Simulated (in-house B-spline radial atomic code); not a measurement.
# Fr⁵⁸⁺: ionisation energy by several methods

How far do functionals differ on the ionisation energy of Fr⁵⁸⁺? Each run solves Fr⁵⁸⁺ and then the next ion ([Ar] 3d10).

Program: in-house B-spline radial atomic code version 1. Level of theory: scalar-relativistic (X2C), several functionals, spin-polarised; spherical all-electron atom at the radial basis limit. These are calculated values, not measurements, unless marked.

**1. Starting point**

* element: francium (Z = 87)
* charge: +58
* electrons: 29
* configuration: [Ar] 3d10 4s1
* nucleus: Fermi, rms radius 5.695 fm

Outer shells as boxes (Hund's rule):

[Ar] 3d10 4s1
```
[Ar] core
3d [↑↓][↑↓][↑↓][↑↓][↑↓]
4s [↑ ]
```

Where spins are not typed, each open shell is filled with up spins first.

**2. RPBE, a GGA**

Settings, as recorded:

```ini
Z = 87
electrons = 29.0
configuration = [Ar] 3d10 4s1
hamiltonian = x2c
method = rpbe,pbe
spin_polarised = True
nucleus = fermi
rms_radius = 5.6951
mass_number = 223
atomic_mass = 223.019734241
speed_of_light = 137.035999084
```

From the run's result record (rounded, not every field):

```text
{
  "status": "converged",
  "scf [iteration, energy, orbital gradient]": [
    [1, -21378.7101417, 9.99],
    [2, -21481.8550817, 1.57],
    [3, -21484.3409146, 0.652],
    [4, -21484.7782116, 0.271],
    [5, -21484.8672981, 0.0457],
    [6, -21484.8699731, 0.000203],
    [7, -21484.8699731, 9.98e-07],
    [8, -21484.8699731, 2.89e-09]
  ],
  "energy [hartree]": {"total": -21484.8699731, "kinetic": 26053.9481868, "nuclear": -50751.8059755, "coulomb": 3520.04191126, "xc": -307.054095606},
  "orbitals [hartree, bohr; first row names the columns]": [
    ["name", "occ", "eps", "<r>", "<r^2>", "<1/r>", "r_max"],
    ["1s up", 1.0, -3837.0441, 0.013892, 0.00027623, 126.69, 0.0079034],
    ["1s down", 1.0, -3836.9615, 0.013892, 0.00027623, 126.69, 0.0079036],
    ["2s up", 1.0, -803.93806, 0.061109, 0.0044927, 30.158, 0.052252],
    ["2s down", 1.0, -803.89489, 0.06111, 0.0044927, 30.157, 0.052255],
    ["2p up", 3.0, -703.16491, 0.05625, 0.0038891, 23.052, 0.043389],
    ["2p down", 3.0, -703.12602, 0.056251, 0.0038891, 23.052, 0.04339],
    ["3s up", 1.0, -286.15362, 0.15669, 0.028192, 10.963, 0.14689],
    ["3s down", 1.0, -286.08097, 0.15665, 0.028177, 10.965, 0.14689],
    ["3p up", 3.0, -257.29617, 0.1582, 0.029075, 9.0854, 0.14711],
    ["3p down", 3.0, -257.22059, 0.15815, 0.029054, 9.0881, 0.14711],
    ["3d up", 5.0, -229.6996, 0.1435, 0.023927, 8.2979, 0.11961],
    ["3d down", 5.0, -229.63507, 0.14345, 0.023908, 8.3, 0.1196],
    ["4s up", 1.0, -142.7933, 0.30835, 0.10724, 5.3087, 0.30732]
  ],
  "sum_r [bohr^k]": {"-1": 616.7484, "1": 3.492996, "2": 0.6100486},
  "radius_at_0.001 [bohr]": 0.7214,
  "radius_enclosing [bohr]": {"0.5": 0.1113, "0.9": 0.2216, "0.99": 0.3682},
  "slater [hartree]": {
    "F0(3d up,3d up)": 6.305,
    "F2(3d up,3d up)": 3.234,
    "F4(3d up,3d up)": 2.086,
    "F0(3d up,3d down)": 6.306,
    "F2(3d up,3d down)": 3.2347,
    "F4(3d up,3d down)": 2.0865,
    "F0(3d up,4s up)": 3.6293,
    "G2(3d up,4s up)": 0.35861,
    "F0(3d down,3d down)": 6.3071,
    "F2(3d down,3d down)": 3.2355,
    "F4(3d down,3d down)": 2.087,
    "F0(3d down,4s up)": 3.6296,
    "F0(4s up,4s up)": 2.9044
  },
  "ionisation_energy [hartree]": 144.095447
}
```

Wall time 0.26 s (1 thread, shared host).

The run also solves the next ion with the same method; the record keeps the difference, ionisation_energy. radius_at_0.001 is where the density falls to 0.001 electrons per bohr³.

Radial density 4πr²n(r) and radial functions P(r) = rR(r):

```tsv
r (bohr)	4πr²n	3d down	4s up
0.00116	32.82	0.0002	0.4331
0.00166	48.08	0.0004	0.5199
0.00238	68.06	0.0010	0.6100
0.00341	91.41	0.0024	0.6895
0.00489	114.1	0.0062	0.7342
0.00701	128.5	0.0156	0.7052
0.0100	127.4	0.0384	0.5536
0.0144	112.8	0.0943	0.2225
0.0206	106.7	0.2186	-0.2700
0.0296	131.7	0.4805	-0.7895
0.0424	162.1	0.9564	-0.9709
0.0607	143.9	1.6681	-0.4140
0.0870	118.7	2.4239	0.7672
0.125	139.0	2.7269	1.3707
0.179	97.75	2.1484	0.1123
0.256	26.44	1.0349	-1.8454
0.367	4.780	0.2455	-1.9015
0.526	0.3948	0.0210	-0.6226
0.753	0.003131	0.0004	-0.0559
1.08	7.625e-07	0.0000	-0.0009
```

Clear maxima of the radial density (full grid of the record): 0.0084, 0.042, 0.12 bohr.

**3. BHandHLYP, a global hybrid**

Changes to the settings of step 2:

```diff
@@ -4,3 +4,3 @@
 hamiltonian = x2c
-method = rpbe,pbe
+method = bhandhlyp
 spin_polarised = True
```

Results of the run:

```text
{
  "status": "converged",
  "iterations": 8,
  "energy [hartree]": {"total": -21483.7925199, "kinetic": 26045.8595215, "nuclear": -50743.8574923, "coulomb": 3520.18103989, "exact_exchange": -151.451763585, "xc": -154.523825488},
  "orbitals [hartree, bohr; first row names the columns]": [
    ["name", "occ", "eps", "<r>"],
    ["1s up", 1.0, -3851.8925, 0.01389],
    ["1s down", 1.0, -3851.7275, 0.01389],
    ["2s up", 1.0, -809.71905, 0.061082],
    ["2s down", 1.0, -809.59366, 0.061091],
    ["2p up", 3.0, -707.99035, 0.056253],
    ["2p down", 3.0, -707.9332, 0.056254],
    ["3s up", 1.0, -288.84378, 0.15651],
    ["3s down", 1.0, -288.65955, 0.1566],
    ["3p up", 3.0, -259.45226, 0.15812],
    ["3p down", 3.0, -259.35606, 0.15808],
    ["3d up", 5.0, -231.33645, 0.1435],
    ["3d down", 5.0, -231.2712, 0.14347],
    ["4s up", 1.0, -143.33071, 0.30879]
  ],
  "sum_r [bohr^k]": {"-1": 616.6195, "1": 3.492796, "2": 0.6099872},
  "ionisation_energy [hartree]": 143.971586
}
```

Run time: 0.65 s. Hardware: 1 thread, shared host.

**4. SCAN, a meta-GGA**

Changes to the settings of step 3:

```diff
@@ -4,3 +4,3 @@
 hamiltonian = x2c
-method = bhandhlyp
+method = scan,scan
 spin_polarised = True
```

Results of the run:

```text
{
  "status": "converged",
  "iterations": 7,
  "energy [hartree]": {"total": -21484.5594826, "kinetic": 26047.9649225, "nuclear": -50745.9142851, "coulomb": 3520.14595144, "xc": -306.75607145},
  "orbitals [hartree, bohr; first row names the columns]": [
    ["name", "occ", "eps", "<r>"],
    ["1s up", 1.0, -3840.787, 0.013894],
    ["1s down", 1.0, -3840.6743, 0.013895],
    ["2s up", 1.0, -805.742, 0.06109],
    ["2s down", 1.0, -805.68643, 0.061089],
    ["2p up", 3.0, -704.55548, 0.056249],
    ["2p down", 3.0, -704.49761, 0.056249],
    ["3s up", 1.0, -287.08362, 0.15657],
    ["3s down", 1.0, -287.03, 0.15656],
    ["3p up", 3.0, -257.94694, 0.15812],
    ["3p down", 3.0, -257.87753, 0.15807],
    ["3d up", 5.0, -230.00768, 0.14354],
    ["3d down", 5.0, -229.92133, 0.14347],
    ["4s up", 1.0, -142.83036, 0.30856]
  ],
  "sum_r [bohr^k]": {"-1": 616.6444, "1": 3.492793, "2": 0.6099351},
  "ionisation_energy [hartree]": 143.880603
}
```

Run time: 0.38 s. Hardware: 1 thread, shared host.

Meta-GGA runs start from a PBE run whose iterations are not counted.

**5. AM05, a GGA**

Changes to the settings of step 4:

```diff
@@ -4,3 +4,3 @@
 hamiltonian = x2c
-method = scan,scan
+method = am05
 spin_polarised = True
```

Results of the run:

```text
{
  "status": "converged",
  "iterations": 7,
  "energy [hartree]": {"total": -21470.5404531, "kinetic": 26024.562663, "nuclear": -50721.6891755, "coulomb": 3519.18126018, "xc": -292.595200767},
  "orbitals [hartree, bohr; first row names the columns]": [
    ["name", "occ", "eps", "<r>"],
    ["1s up", 1.0, -3833.7647, 0.013903],
    ["1s down", 1.0, -3833.6718, 0.013903],
    ["2s up", 1.0, -803.3862, 0.061151],
    ["2s down", 1.0, -803.33933, 0.061152],
    ["2p up", 3.0, -702.99196, 0.056266],
    ["2p down", 3.0, -702.95037, 0.056266],
    ["3s up", 1.0, -285.9422, 0.1568],
    ["3s down", 1.0, -285.87627, 0.15675],
    ["3p up", 3.0, -257.19771, 0.15826],
    ["3p down", 3.0, -257.12702, 0.15819],
    ["3d up", 5.0, -229.6621, 0.14351],
    ["3d down", 5.0, -229.59987, 0.14344],
    ["4s up", 1.0, -142.77188, 0.30824]
  ],
  "sum_r [bohr^k]": {"-1": 616.3245, "1": 3.493623, "2": 0.6102054},
  "ionisation_energy [hartree]": 143.982626
}
```

Wall time 0.22 s (1 thread, shared host).

**6. BLYP, a GGA**

Changes to the settings of step 5:

```diff
@@ -4,3 +4,3 @@
 hamiltonian = x2c
-method = am05
+method = b88,lyp
 spin_polarised = True
```

Results of the run:

```text
{
  "status": "converged",
  "iterations": 7,
  "energy [hartree]": {"total": -21485.2169885, "kinetic": 26053.2804558, "nuclear": -50751.2169974, "coulomb": 3520.11792079, "xc": -307.398367623},
  "orbitals [hartree, bohr; first row names the columns]": [
    ["name", "occ", "eps", "<r>"],
    ["1s up", 1.0, -3837.2455, 0.013892],
    ["1s down", 1.0, -3837.1589, 0.013893],
    ["2s up", 1.0, -803.95913, 0.061111],
    ["2s down", 1.0, -803.9152, 0.061112],
    ["2p up", 3.0, -703.25777, 0.056245],
    ["2p down", 3.0, -703.21837, 0.056246],
    ["3s up", 1.0, -286.11306, 0.15671],
    ["3s down", 1.0, -286.04396, 0.15667],
    ["3p up", 3.0, -257.28225, 0.15821],
    ["3p down", 3.0, -257.20986, 0.15816],
    ["3d up", 5.0, -229.69222, 0.1435],
    ["3d down", 5.0, -229.62925, 0.14345],
    ["4s up", 1.0, -142.87098, 0.30826]
  ],
  "sum_r [bohr^k]": {"-1": 616.7328, "1": 3.492975, "2": 0.6100334},
  "ionisation_energy [hartree]": 144.137878
}
```

Run time: 0.21 s. Hardware: 1 thread, shared host.

**7. LDA (VWN5)**

Changes to the settings of step 6:

```diff
@@ -4,3 +4,3 @@
 hamiltonian = x2c
-method = b88,lyp
+method = lda,vwn
 spin_polarised = True
```

Results of the run:

```text
{
  "status": "converged",
  "iterations": 7,
  "energy [hartree]": {"total": -21468.7737467, "kinetic": 26019.570086, "nuclear": -50716.5877102, "coulomb": 3519.05240465, "xc": -290.808527114},
  "orbitals [hartree, bohr; first row names the columns]": [
    ["name", "occ", "eps", "<r>"],
    ["1s up", 1.0, -3833.5408, 0.013905],
    ["1s down", 1.0, -3833.4434, 0.013906],
    ["2s up", 1.0, -803.33218, 0.061158],
    ["2s down", 1.0, -803.28458, 0.061158],
    ["2p up", 3.0, -703.04874, 0.056263],
    ["2p down", 3.0, -703.00664, 0.056263],
    ["3s up", 1.0, -285.90614, 0.15682],
    ["3s down", 1.0, -285.83673, 0.15678],
    ["3p up", 3.0, -257.1963, 0.15828],
    ["3p down", 3.0, -257.12298, 0.15821],
    ["3d up", 5.0, -229.66481, 0.14352],
    ["3d down", 5.0, -229.60079, 0.14346],
    ["4s up", 1.0, -142.83737, 0.30823]
  ],
  "sum_r [bohr^k]": {"-1": 616.2457, "1": 3.493867, "2": 0.610322},
  "ionisation_energy [hartree]": 144.068838
}
```

Run time: 0.19 s. Hardware: 1 thread, shared host.

**8. CAM-B3LYP, a range-separated hybrid**

Changes to the settings of step 7:

```diff
@@ -4,3 +4,3 @@
 hamiltonian = x2c
-method = lda,vwn
+method = camb3lyp
 spin_polarised = True
```

Results of the run:

```text
{
  "status": "converged",
  "iterations": 8,
  "energy [hartree]": {"total": -21484.8228116, "kinetic": 26050.558504, "nuclear": -50748.5437163, "coulomb": 3520.16698873, "exact_exchange": -60.0310528259, "xc": -246.973535176},
  "orbitals [hartree, bohr; first row names the columns]": [
    ["name", "occ", "eps", "<r>"],
    ["1s up", 1.0, -3842.9064, 0.013891],
    ["1s down", 1.0, -3842.7901, 0.013892],
    ["2s up", 1.0, -806.24519, 0.0611],
    ["2s down", 1.0, -806.17026, 0.061104],
    ["2p up", 3.0, -705.15451, 0.056248],
    ["2p down", 3.0, -705.10841, 0.056249],
    ["3s up", 1.0, -287.24465, 0.15663],
    ["3s down", 1.0, -287.13171, 0.15664],
    ["3p up", 3.0, -258.20123, 0.15818],
    ["3p down", 3.0, -258.11973, 0.15813],
    ["3d up", 5.0, -230.4126, 0.1435],
    ["3d down", 5.0, -230.34878, 0.14345],
    ["4s up", 1.0, -143.13479, 0.30844]
  ],
  "sum_r [bohr^k]": {"-1": 616.6911, "1": 3.492866, "2": 0.6099953},
  "ionisation_energy [hartree]": 144.073958
}
```

It took 0.62 s on 1 thread, shared host.

**9. All methods side by side**

| method | rung | total energy (hartree) | ΔSCF (eV) | −ε highest (eV) | ΔSCF less tabulated (eV) |
| --- | --- | --- | --- | --- | --- |
| LDA (VWN5) | LDA | -21468.7737 | 3920.31 | 3886.80 (4s up) | +13.31 |
| RPBE | GGA | -21484.8700 | 3921.04 | 3885.60 (4s up) | +14.04 |
| AM05 | GGA | -21470.5405 | 3917.97 | 3885.02 (4s up) | +10.97 |
| BLYP | GGA | -21485.2170 | 3922.19 | 3887.72 (4s up) | +15.19 |
| SCAN | meta-GGA | -21484.5595 | 3915.19 | 3886.61 (4s up) | +8.19 |
| BHandHLYP | global hybrid | -21483.7925 | 3917.67 | 3900.23 (4s up) | +10.67 |
| CAM-B3LYP | range-separated hybrid | -21484.8228 | 3920.45 | 3894.90 (4s up) | +13.45 |

**Reading.** Against the tabulated ionisation energy, 3907 ± 4 eV (semi-empirical; NIST Atomic Spectra Database), the best here is SCAN (+8.19 eV) and the worst BLYP (+15.19 eV, or 0.39 %). Mean absolute error by rung (exchange-only levels left out): LDA 13.31 eV, GGA 13.40 eV, meta-GGA 8.19 eV, global hybrid 10.67 eV, range-separated hybrid 13.45 eV. Relativistic terms that these runs lack can be as large as the gaps between close methods, so the nearest may be so by luck. Spin-orbit coupling is left out.

What each method cost (CPU seconds, one thread, shared host; runs marked * also made radial tables):

| method | CPU time | miss (eV) |
| --- | --- | --- |
| LDA (VWN5) | 0.19 s | +13.31 |
| BLYP | 0.21 s | +15.19 |
| AM05 | 0.22 s | +10.97 |
| RPBE* | 0.26 s | +14.04 |
| SCAN* | 0.38 s | +8.19 |
| CAM-B3LYP | 0.62 s | +13.45 |
| BHandHLYP* | 0.65 s | +10.67 |
